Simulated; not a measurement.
# CH₄FOSi radical: one molecule under many settings

Aim: run CH₄FOSi radical under a spread of inputs, and see what each costs and gives.

Computed with an electronic-structure code, Gaussian basis. Level: the settings change from run to run.

### 1 The relaxed structure

An earlier PBE0-D4 in a triple-zeta def2 set relaxation fixed the geometry.

SMILES `C[SiH]([O])F`, 8 atoms, charge 0, spin multiplicity 2.

Atoms are counted from 1 here; the program's logs count them from 0.

Bond lengths: C1–Si2 1.854 Å, C1–H5 1.092 Å, C1–H6 1.091 Å, C1–H7 1.093 Å, Si2–O3 1.646 Å, Si2–F4 1.595 Å, Si2–H8 1.484 Å. Angles: Si2–C1–H5 110.5°, Si2–C1–H6 110.6°, Si2–C1–H7 109.2°, H5–C1–H6 108.9°, H5–C1–H7 108.5°, H6–C1–H7 109.2°, C1–Si2–O3 107.7°, C1–Si2–F4 108.6°, C1–Si2–H8 116.1°, O3–Si2–F4 113.1°, O3–Si2–H8 104.7°, F4–Si2–H8 106.8°.

### 2 wPBEh/6-31G*

Options: the search for lower states set to light.

The input, in.yaml:

```yaml
crystal:
  periodic: [false, false, false]
  atoms:
    - {symbol: C, position_ang: [-0.373862, 0.890645, -0.192127]}
    - {symbol: Si, position_ang: [0.315809, -0.791041, 0.174076]}
    - {symbol: O, position_ang: [1.952468, -0.649549, 0.271448]}
    - {symbol: F, position_ang: [-0.159138, -1.795922, -0.969480]}
    - {symbol: H, position_ang: [0.050912, 1.284199, -1.117506]}
    - {symbol: H, position_ang: [-0.149931, 1.582160, 0.621225]}
    - {symbol: H, position_ang: [-1.457213, 0.816066, -0.312940]}
    - {symbol: H, position_ang: [-0.086946, -1.393459, 1.469404]}
basis:
  gaussian: {orbitals: "6-31G*"}
magnetization: {spin_polarized: true, initial_magnetization: 1}
hamiltonian: {xc: {name: wPBEh}}
scf: {lower_state_search: light}
```

Launch:

```console
> dft run in.yaml --threads 2 --pin off --events-out ev --progress --plain --max-ram 32768MiB --backend cpu
```

The log of the run:

```text
Functional definition: wPBEh
  name "wPBEh"
  cite "Heyd, Scuseria & Ernzerhof, J. Chem. Phys. 118, 8207 (2003) doi:10.1063/1.1564060"
  cite "Krukau, Vydrov, Izmaylov & Scuseria, J. Chem. Phys. 125, 224106 (2006) doi:10.1063/1.2404663"
  cite "Heyd & Scuseria, J. Chem. Phys. 120, 7274 (2004) doi:10.1063/1.1668634"
  cite "Ernzerhof & Perdew, J. Chem. Phys. 109, 3313 (1998) doi:10.1063/1.476928"
  cite "Perdew, Burke & Ernzerhof, Phys. Rev. Lett. 77, 3865 (1996) doi:10.1103/PhysRevLett.77.3865"
  parent pbe
  parameter a = 0.25
  parameter omega = 0.11/bohr
  exchange = wpbe_x - a*pbe_x_sr(omega) + a*exact_x_sr(omega)
  correlation = pbe_c
686 factors; integrals over basis functions are off by at most 1.1e-3 eV
93 factors; integrals over basis functions are off by at most 3.0e-7 eV
mean field evaluation 1: about -13726.7331 eV, gradient 4.4e1 eV
mean field evaluation 2: about -13704.9256 eV, gradient 8.3e1 eV
mean field evaluation 4: about -13734.8439 eV, gradient 1.0e1 eV
mean field evaluation 8: about -13735.4942 eV, gradient 1.0e0 eV
mean field evaluation 16: about -13735.5021 eV, gradient 2.9e-2 eV
mean field evaluation 32: about -13735.5025 eV, gradient 8.0e-5 eV
mean field -13735.50245130 eV, -504.7704048274 hartree, gradient 1.7e-5 eV, S^2 0.753719; 2 other end points of the search recorded, 0 dependent functions left out
reference -13735.50248140 eV, -504.7704059336 hartree; 21, 20 occupied and 51, 52 virtual orbitals, 686 factors
Total energy: -13735.50248140 eV, -504.7704059336 hartree
```

Run time: 4.1 s. Hardware: 2 threads of AMD EPYC 7R13, shared host.

⟨S²⟩ 0.754.

### 3 r2SCAN/6-31G*

This run has atoms shaken by 0.03 Å, the search for lower states set to off.

The input, in.yaml:

```yaml
crystal:
  periodic: [false, false, false]
  atoms:
    - {symbol: C, position_ang: [-0.358379, 0.907298, -0.180811]}
    - {symbol: Si, position_ang: [0.370530, -0.731632, 0.153829]}
    - {symbol: O, position_ang: [1.958590, -0.624479, 0.279992]}
    - {symbol: F, position_ang: [-0.089180, -1.769633, -0.944343]}
    - {symbol: H, position_ang: [0.042099, 1.258139, -1.098696]}
    - {symbol: H, position_ang: [-0.145650, 1.589057, 0.609314]}
    - {symbol: H, position_ang: [-1.451303, 0.834702, -0.361571]}
    - {symbol: H, position_ang: [-0.054179, -1.422900, 1.524023]}
basis:
  gaussian: {orbitals: "6-31G*"}
magnetization: {spin_polarized: true, initial_magnetization: 1}
hamiltonian: {xc: {name: r2SCAN}}
scf: {lower_state_search: off}
output: {forces: true}
```

Same command.

The log of the run:

```text
Functional definition: r2SCAN
  name "r2SCAN"
  cite "Furness, Kaplan, Ning, Perdew & Sun, J. Phys. Chem. Lett. 11, 8208 (2020) doi:10.1021/acs.jpclett.0c02405"
  cite "Furness, Kaplan, Ning, Perdew & Sun, J. Phys. Chem. Lett. 11, 9248 (2020) doi:10.1021/acs.jpclett.0c03077"
  parent r2scan
  parameter k0 = 0.174
  parameter k1 = 0.065
  parameter a1 = 4.9479
  exchange = r2scan_x(k0 = k0, k1 = k1, a1 = a1)
  correlation = r2scan_c
these checks for a lower state are left out or cut short: stability, starts, cluster_reference, orbital_swaps, neighbouring_geometries, increment
812 factors; their error is unknown
mean field evaluation 1: about -13728.3156 eV, gradient 5.2e1 eV
mean field evaluation 2: about -13657.9038 eV, gradient 1.2e2 eV
mean field evaluation 4: about -13738.1542 eV, gradient 2.3e1 eV
mean field evaluation 8: about -13740.3000 eV, gradient 2.3e-1 eV
mean field evaluation 16: about -13740.2414 eV, gradient 4.8e-3 eV
mean field -13740.24140202 eV, -504.9445580540 hartree, gradient 3.0e-6 eV, S^2 0.755782; 0 other end points of the search recorded, 0 dependent functions left out
the calculation of the forces begins
reference -13740.24141208 eV, -504.9445584238 hartree; 21, 20 occupied and 51, 52 virtual orbitals, 812 factors
Total energy: -13740.24141208 eV, -504.9445584238 hartree
Atom 0 at    -0.358379     0.907298    -0.180811 Å, force    -1.470390    -0.555319    -0.207928 eV/Å
Atom 1 at     0.370530    -0.731632     0.153829 Å, force    -1.394060    -1.197457     1.819496 eV/Å
Atom 2 at     1.958590    -0.624479     0.279992 Å, force     1.722603     0.253939     0.293201 eV/Å
Atom 3 at    -0.089180    -1.769633    -0.944343 Å, force    -0.464976    -0.592521    -0.921464 eV/Å
Atom 4 at     0.042099     1.258139    -1.098696 Å, force     0.669713     0.629807    -1.024384 eV/Å
Atom 5 at    -0.145650     1.589057     0.609314 Å, force     0.139277     0.758544     0.693586 eV/Å
Atom 6 at    -1.451303     0.834702    -0.361571 Å, force     0.381415    -0.028096     0.341941 eV/Å
Atom 7 at    -0.054179    -1.422900     1.524023 Å, force     0.416419     0.731103    -0.994448 eV/Å
Dipole moment:    -0.380086     0.383359     0.047205 e Å
Checks for a lower state left out: stability, starts, cluster_reference, orbital_swaps, neighbouring_geometries, increment
```

It took 2.4 s on 2 threads of AMD EPYC 7R13, shared host.

Largest force 2.586 eV/Å, dipole 2.60 D, ⟨S²⟩ 0.756.

### 4 wB97/STO-3G

This run has multiplicity 4.

The input, in.yaml:

```yaml
crystal:
  periodic: [false, false, false]
  atoms:
    - {symbol: C, position_ang: [-0.373862, 0.890645, -0.192127]}
    - {symbol: Si, position_ang: [0.315809, -0.791041, 0.174076]}
    - {symbol: O, position_ang: [1.952468, -0.649549, 0.271448]}
    - {symbol: F, position_ang: [-0.159138, -1.795922, -0.969480]}
    - {symbol: H, position_ang: [0.050912, 1.284199, -1.117506]}
    - {symbol: H, position_ang: [-0.149931, 1.582160, 0.621225]}
    - {symbol: H, position_ang: [-1.457213, 0.816066, -0.312940]}
    - {symbol: H, position_ang: [-0.086946, -1.393459, 1.469404]}
basis:
  gaussian: {orbitals: STO-3G}
magnetization: {spin_polarized: true, initial_magnetization: 3}
hamiltonian: {xc: {name: wB97}}
output: {forces: true}
```

Same command.

The log of the run:

```text
Functional definition: wB97
  name "wB97"
  cite "Chai & Head-Gordon, J. Chem. Phys. 128, 084106 (2008) doi:10.1063/1.2834918"
  cite "Becke, J. Chem. Phys. 107, 8554 (1997) doi:10.1063/1.475007"
  parameter omega = 0.4/bohr
  parameter cx1 = 1.13116
  parameter cx2 = -2.74915
  parameter cx3 = 12.0900
  parameter cx4 = -5.71642
  parameter css1 = -2.55352
  parameter css2 = 11.8926
  parameter css3 = -26.9452
  parameter css4 = 17.0927
  parameter cos1 = 3.99051
  parameter cos2 = -17.0066
  parameter cos3 = 1.07292
  parameter cos4 = 8.88211
  # The coefficients of nought are those of the uniform gas.
  exchange = spin_sum(e_x_unif_sr(omega)*poly(b97_u_x, 1, cx1, cx2, cx3, cx4)) + exact_x_lr(omega)
  correlation = spin_sum(e_c_pw_same_spin*poly(b97_u_same, 1, css1, css2, css3, css4))
      + integral(e_c_pw_opposite_spin*poly(b97_u_opposite, 1, cos1, cos2, cos3, cos4))
361 factors; integrals over basis functions are off by at most 2.6e-5 eV
156 factors; integrals over basis functions are off by at most 2.6e-6 eV
mean field evaluation 1: about -13557.3485 eV, gradient 1.4e1 eV
mean field evaluation 2: about -13554.6660 eV, gradient 2.8e1 eV
mean field evaluation 4: about -13559.4849 eV, gradient 1.6e0 eV
mean field evaluation 8: about -13559.8927 eV, gradient 1.0e0 eV
mean field evaluation 16: about -13560.0808 eV, gradient 1.7e-5 eV
mean field evaluation 32: about -13559.9490 eV, gradient 3.4e0 eV
mean field -13560.08083899 eV, -498.3237794798 hartree, gradient 1.7e-5 eV, S^2 3.754973; 6 other end points of the search recorded, 0 dependent functions left out
the calculation of the forces begins
reference -13560.08083435 eV, -498.3237793096 hartree; 22, 19 occupied and 6, 9 virtual orbitals, 361 factors
Total energy: -13560.08083435 eV, -498.3237793096 hartree
Atom 0 at    -0.373862     0.890645    -0.192127 Å, force    -1.482068     0.443880     0.788831 eV/Å
Atom 1 at     0.315809    -0.791041     0.174076 Å, force   -11.126736    -1.351895    -0.205078 eV/Å
Atom 2 at     1.952468    -0.649549     0.271448 Å, force    17.771265     2.356632     2.534384 eV/Å
Atom 3 at    -0.159138    -1.795922    -0.969480 Å, force    -3.690920    -3.107283    -3.153513 eV/Å
Atom 4 at     0.050912     1.284199    -1.117506 Å, force     0.012699     0.047813    -0.074842 eV/Å
Atom 5 at    -0.149931     1.582160     0.621225 Å, force    -0.125625     0.277980     0.005525 eV/Å
Atom 6 at    -1.457213     0.816066    -0.312940 Å, force    -0.334009     0.589650    -0.131442 eV/Å
Atom 7 at    -0.086946    -1.393459     1.469404 Å, force    -1.024606     0.743224     0.236135 eV/Å
Dipole moment:     0.347121     0.153333     0.178320 e Å
```

It took 3.1 s on 2 threads of AMD EPYC 7R13, shared host.

Largest force 18.105 eV/Å, dipole 2.01 D, ⟨S²⟩ 3.755.

### 5 RPA/STO-3G

This run has finite nuclei, a point charge of -1.00 e beside it, correlated electrons set to outside_noble_gas.

in.yaml, as its differences from that of step 4:

```diff
@@ -12,5 +12,5 @@
 basis:
-  gaussian: {orbitals: STO-3G}
-magnetization: {spin_polarized: true, initial_magnetization: 3}
-hamiltonian: {xc: {name: wB97}}
-output: {forces: true}
+  gaussian: {orbitals: STO-3G, nuclear_model: gaussian, point_charges: [{charge: -1.00, position_ang: [5.958, 0.432, -0.181]}]}
+magnetization: {spin_polarized: true, initial_magnetization: 1}
+hamiltonian: {xc: {name: PBE0}}
+correlation: {method: rpa, electrons: outside_noble_gas}
```

Same command.

The log of the run:

```text
Functional definition: PBE0
  name "PBE0"
  cite "Adamo & Barone, J. Chem. Phys. 110, 6158 (1999) doi:10.1063/1.478522"
  cite "Perdew, Burke & Ernzerhof, Phys. Rev. Lett. 77, 3865 (1996) doi:10.1103/PhysRevLett.77.3865"
  parent pbe
  parameter a = 0.25
  parameter kappa = 0.804
  parameter beta = 0.06672455060314922
  exchange = (1 - a)*pbe_x(kappa = kappa, mu = beta*pi^2/3) + a*exact_x
  correlation = pbe_c(beta = beta)
361 factors; integrals over basis functions are off by at most 2.6e-5 eV
mean field evaluation 1: about -13559.9704 eV, gradient 1.7e1 eV
mean field evaluation 2: about -13559.9530 eV, gradient 1.7e1 eV
mean field evaluation 4: about -13562.2880 eV, gradient 1.2e0 eV
mean field evaluation 8: about -13562.3017 eV, gradient 4.0e-2 eV
mean field evaluation 16: about -13562.3025 eV, gradient 1.5e-3 eV
mean field -13562.30248625 eV, -498.4054235109 hartree, gradient 5.2e-6 eV, S^2 0.751956; 2 other end points of the search recorded, 0 dependent functions left out
8 core orbitals not correlated: weight in the atoms' cores, before any rotation towards them, 0.999 or more for the frozen orbitals, at most 0.000 for the correlated occupied ones
reference -13529.99185886 eV, -497.2180298552 hartree; 13, 12 occupied and 7, 8 virtual orbitals, 361 factors
Total energy: -13536.46071504 eV, -497.4557559351 hartree
```

Wall time 1.2 s (2 threads of AMD EPYC 7R13, shared host).

⟨S²⟩ 0.752.

### 6 wB97X/def2-SVPD

This run has atoms shaken by 0.08 Å.

The input, in.yaml:

```yaml
crystal:
  periodic: [false, false, false]
  atoms:
    - {symbol: C, position_ang: [-0.383683, 0.865478, -0.125685]}
    - {symbol: Si, position_ang: [0.271999, -0.884580, 0.302854]}
    - {symbol: O, position_ang: [1.966791, -0.551769, 0.371663]}
    - {symbol: F, position_ang: [-0.197703, -1.952270, -0.708093]}
    - {symbol: H, position_ang: [-0.040354, 1.235416, -1.127695]}
    - {symbol: H, position_ang: [-0.253033, 1.584243, 0.814143]}
    - {symbol: H, position_ang: [-1.451897, 0.891936, -0.100855]}
    - {symbol: H, position_ang: [-0.071772, -1.584886, 1.545553]}
basis:
  gaussian: {orbitals: def2-SVPD}
magnetization: {spin_polarized: true, initial_magnetization: 1}
hamiltonian: {xc: {name: wB97X}}
output: {forces: true}
```

The command is unchanged.

The log of the run:

```text
Functional definition: wB97X
  name "wB97X"
  cite "Chai & Head-Gordon, J. Chem. Phys. 128, 084106 (2008) doi:10.1063/1.2834918"
  cite "Becke, J. Chem. Phys. 107, 8554 (1997) doi:10.1063/1.475007"
  parameter omega = 0.3/bohr
  parameter cx = 0.157706
  parameter cx1 = 0.726479
  parameter cx2 = 1.04760
  parameter cx3 = -5.70635
  parameter cx4 = 13.2794
  parameter css1 = -4.33879
  parameter css2 = 18.2308
  parameter css3 = -31.7430
  parameter css4 = 17.2901
  parameter cos1 = 2.37031
  parameter cos2 = -11.3995
  parameter cos3 = 6.58405
  parameter cos4 = -3.78132
  # The coefficients of nought are those of the uniform gas.
  exchange = spin_sum(e_x_unif_sr(omega)*poly(b97_u_x, 1 - cx, cx1, cx2, cx3, cx4)) + cx*exact_x_sr(omega)
      + exact_x_lr(omega)
  correlation = spin_sum(e_c_pw_same_spin*poly(b97_u_same, 1, css1, css2, css3, css4))
      + integral(e_c_pw_opposite_spin*poly(b97_u_opposite, 1, cos1, cos2, cos3, cos4))
1032 factors; their error is unknown
440 factors; integrals over basis functions are off by at most 1.5e-5 eV
mean field evaluation 1: about -13726.6629 eV, gradient 4.3e1 eV
mean field evaluation 2: about -13717.2554 eV, gradient 6.7e1 eV
mean field evaluation 4: about -13735.3694 eV, gradient 5.9e0 eV
mean field evaluation 8: about -13735.7344 eV, gradient 2.3e-1 eV
mean field evaluation 16: about -13735.7770 eV, gradient 3.7e-2 eV
mean field evaluation 32: about -13735.7775 eV, gradient 5.0e-5 eV
mean field -13735.77754856 eV, -504.7805144650 hartree, gradient 1.4e-5 eV, S^2 0.754550; 2 other end points of the search recorded, 0 dependent functions left out
the calculation of the forces begins
reference -13735.77751126 eV, -504.7805130943 hartree; 21, 20 occupied and 101, 102 virtual orbitals, 1032 factors
Total energy: -13735.77751126 eV, -504.7805130943 hartree
Atom 0 at    -0.383683     0.865478    -0.125685 Å, force     0.802304     0.554440     1.990601 eV/Å
Atom 1 at     0.271999    -0.884580     0.302854 Å, force     1.838169     3.545059     2.173796 eV/Å
Atom 2 at     1.966791    -0.551769     0.371663 Å, force    -1.083941    -0.438456    -0.180160 eV/Å
Atom 3 at    -0.197703    -1.952270    -0.708093 Å, force    -0.868755    -2.290489    -2.853759 eV/Å
Atom 4 at    -0.040354     1.235416    -1.127695 Å, force     0.015115     0.021647     1.003750 eV/Å
Atom 5 at    -0.253033     1.584243     0.814143 Å, force     0.696973    -1.176931    -2.137944 eV/Å
Atom 6 at    -1.451897     0.891936    -0.100855 Å, force    -1.353299    -0.505535    -0.540168 eV/Å
Atom 7 at    -0.071772    -1.584886     1.545553 Å, force    -0.046566     0.290265     0.543884 eV/Å
Dipole moment:    -0.415082     0.255001     0.097846 e Å
```

It took 20 s on 2 threads of AMD EPYC 7R13, shared host; peak memory 0.61 GiB.

Largest force 4.547 eV/Å, dipole 2.39 D, ⟨S²⟩ 0.755.

[end of part 1 of 2]
